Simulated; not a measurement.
**MnCo: the effect of functional**

MnCo:

```
Co Mn
1.0
     2.81503    0.00000    0.00000
     0.00000    2.81503    0.00000
     0.00000    0.00000    2.81503
Co Mn
1 1
Direct
  0.50000 0.50000 0.50000
  0.00000 0.00000 0.00000
```

The cell comes from a database or a generator and needn't be the stable form of this composition.

The cell isn't the ideal one: volume scaled by 0.96.

Alike in all runs:

```yaml
Program: an electronic-structure code
Task: single point
Potentials_or_basis: all-electron LAPW, scalar-relativistic
Cutoff: 320 eV (chosen from the basis error)
Basis_error_allowed: 0.001 eV/atom
k_mesh: 9 × 9 × 9
Occupations: fermi-dirac, width 0.05 eV
Spin: collinear spin, ferromagnetic start
Starting_moments: "[2.0, 4.0] μB"
```

| functional | pressure (GPa) | moment (μB) |
| --- | --- | --- |
| LDA | -9.9 | 3.95 |
| PBEsol | -1.3 | 3.99 |
| r2SCAN | ? | ? |

Problem. What does the run with functional r2SCAN give?

Solution. Pressure 6.4 GPa; moment 4.04 μB.

Wall time of the runs with 2 atoms in the input: LDA single point, 24 s; PBEsol single point, 25 s; r2SCAN single point, 58 s. They ran on 2 threads of Intel Xeon Platinum 8259CL (Skylake/Cascade Lake). Each time covers all that its run computed. The hosts were shared, and the program was a development build.
